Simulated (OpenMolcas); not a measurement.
# Ni⁴⁺ among point charges: CASSCF and CASPT2 levels and susceptibility

Aim: the splitting of the states of Ni⁴⁺ in the field of 5 point charges, its lowest levels with spin-orbit coupling and its magnetic susceptibility.

Program: OpenMolcas 26.06. Level of theory: state-averaged CASSCF and CASPT2, spin-orbit coupling by RASSI with atomic mean-field integrals. These are calculated values, not measurements, unless marked.

**1. Starting point**

* Species: Ni⁴⁺ (nickel, Z = 28, 24 electrons)
* Basis: ANO-RCC-VDZP [5s4p2d1f], 34 functions
* Scalar Hamiltonian: DKH2, point nucleus
* Inactive shells: 1s 2s 2p 3s 3p
* Active space: 6 electrons in 5 orbitals (3d)
* Some configurations of this space: 3d⁶
* Orbitals: optimised for each spin and parity, averaged over all roots

Outer shells as boxes (Hund's rule):

3d6
```
3d [↑↓][↑ ][↑ ][↑ ][↑ ]
```

The ion sits among 5 point charges of -2.5 e arranged as a square pyramid (C4v), 2.25 Å from the ion, with the axial distance 2.677 Å.

Each step is its own input file, run in one work folder so that later steps find the files of earlier ones. Labels, J, g values, rates, χT and fits are worked out afterwards by a script from the matrices that RASSI stores.

**2. GATEWAY and SEWARD: basis and integrals**

a.inp

```
&GATEWAY
Coord
1

Ni 0.0 0.0 0.0
Basis=ANO-RCC-VDZP
Group=NoSym
NoMove
AngMom=0.0 0.0 0.0
AMFI
XField
5 Angstrom 0
2.250000 0.000000 0.000000 -2.500000
0.000000 2.250000 0.000000 -2.500000
-2.250000 0.000000 0.000000 -2.500000
0.000000 -2.250000 0.000000 -2.500000
0.000000 0.000000 2.677500 -2.500000
&SEWARD
```

Launch:

```
$ OMP_NUM_THREADS=1 MOLCAS_MEM=1689 MOLCAS_PROJECT=a pymolcas a.inp > a.log
```

Standard output:

```text
Basis set label: NI.ANO-RCC...5S4P2D1F.

      Electronic valence basis set:
      ------------------
      Associated Effective Charge  28.000000 au
      Associated Actual Charge     28.000000 au
      Nuclear Model: Point charge

      Shell  nPrim  nBasis  Cartesian Spherical Contaminant
         s      21       5        X
         p      15       4        X
         d      10       2                 X
         f       6       1                 X
                  Relativistic Douglas-Kroll-Hess integrals:
                    - DKH order of Hamiltonian: 2
                    - DKH order of Properties : 0
                  Atomic mean-field integrals
```

**3. Reference wave functions, quintets, 5 roots**

a.inp

```
&RASSCF
FileOrb=start.orb
Symmetry=1
Spin=5
nActEl=6 0 0
Inactive=9
Ras2=5
CIRoot=5 5 1
SDav=5
CIMx=300
Iter=120 100
PrWF=0.3
OrbListing=Nothing
MaxOrb=0
>>> COPY $Project.JobIph JOB001
```

start.orb holds the contracted functions of the basis, ordered by shell, or the orbitals of the step before.

Standard output, cut to the lines that bear on the results:

```text
[...]
      Number of active orbitals                  5
[...]
      Spin quantum number                      2.0
[...]
      Active orbitals                            5
[...]
      Number of CSFs                             5
      Number of root(s) required                 5
[...]
      Convergence after  8 iterations
[...]
      Natural orbitals and occupation numbers for root  1
      sym 1:   1.000000   1.000000   2.000000   1.000000   1.000000
      Natural orbitals and occupation numbers for root  2
      sym 1:   1.000000   2.000000   1.000000   1.000000   1.000000
      Natural orbitals and occupation numbers for root  3
      sym 1:   1.000000   2.000000   1.000000   1.000000   1.000000
::    RASSCF root number  1 Total energy:  -1526.40293830
::    RASSCF root number  2 Total energy:  -1526.39924013
::    RASSCF root number  3 Total energy:  -1526.39924013
::    RASSCF root number  4 Total energy:  -1526.38135081
::    RASSCF root number  5 Total energy:  -1526.37409009
```

**4. Reference wave functions, triplets, 45 roots**

a.inp

```
&RASSCF
FileOrb=start.orb
Symmetry=1
Spin=3
nActEl=6 0 0
Inactive=9
Ras2=5
CIRoot=45 45 1
SDav=45
CIMx=300
Iter=120 100
PrWF=0.3
OrbListing=Nothing
MaxOrb=0
>>> COPY $Project.JobIph JOB002
```

Launch:

```
$ OMP_NUM_THREADS=1 MOLCAS_MEM=1689 MOLCAS_PROJECT=a pymolcas a.inp > a.log
```

Standard output, cut to the lines that bear on the results:

```text
[...]
      Number of active orbitals                  5
[...]
      Spin quantum number                      1.0
[...]
      Active orbitals                            5
[...]
      Number of CSFs                            45
      Number of root(s) required                45
[...]
      Convergence after  7 iterations
[...]
      Natural orbitals and occupation numbers for root  1
      sym 1:   1.289880   1.599989   1.005439   1.383801   0.720891
      Natural orbitals and occupation numbers for root  2
      sym 1:   1.289880   1.599989   1.005439   1.383801   0.720891
      Natural orbitals and occupation numbers for root  3
      sym 1:   1.540631   1.006032   1.815212   1.006032   0.632094
::    RASSCF root number  1 Total energy:  -1526.26660097
::    RASSCF root number  2 Total energy:  -1526.26660097
::    RASSCF root number  3 Total energy:  -1526.26496007
[...]
::    RASSCF root number 27 Total energy:  -1526.22043836
::    RASSCF root number 28 Total energy:  -1526.22043836
::    RASSCF root number 29 Total energy:  -1526.21849134
::    RASSCF root number 30 Total energy:  -1526.21816351
```

**5. CASSCF: singlets, 50 roots**

a.inp

```
&RASSCF
FileOrb=start.orb
Symmetry=1
Spin=1
nActEl=6 0 0
Inactive=9
Ras2=5
CIRoot=50 50 1
SDav=50
CIMx=300
Iter=120 100
PrWF=0.3
OrbListing=Nothing
MaxOrb=0
>>> COPY $Project.JobIph JOB003
```

Launch:

```
$ OMP_NUM_THREADS=1 MOLCAS_MEM=1689 MOLCAS_PROJECT=a pymolcas a.inp > a.log
```

Standard output, cut to the lines that bear on the results:

```text
[...]
      Number of active orbitals                  5
[...]
      Spin quantum number                      0.0
[...]
      Active orbitals                            5
[...]
      Number of CSFs                            50
      Number of root(s) required                50
[...]
      Convergence after  7 iterations
[...]
      Natural orbitals and occupation numbers for root  1
      sym 1:   0.834282   1.170876   1.993313   1.000764   1.000764
      Natural orbitals and occupation numbers for root  2
      sym 1:   0.863630   1.141431   1.994707   1.000116   1.000116
      Natural orbitals and occupation numbers for root  3
      sym 1:   1.404240   1.591658   0.717831   1.295676   0.990596
::    RASSCF root number  1 Total energy:  -1526.20520618
::    RASSCF root number  2 Total energy:  -1526.20514725
::    RASSCF root number  3 Total energy:  -1526.20175886
[...]
::    RASSCF root number 27 Total energy:  -1526.12873263
::    RASSCF root number 28 Total energy:  -1526.11630334
::    RASSCF root number 29 Total energy:  -1526.10758401
::    RASSCF root number 30 Total energy:  -1526.10758401
```

(Part 1 of 2 ends here.)

Time and hardware: of two timed runs behind this, the shorter took 6.4 s of wall time and the longer 20 s, on one thread of Arm Neoverse V2. The hosts were shared with other jobs.
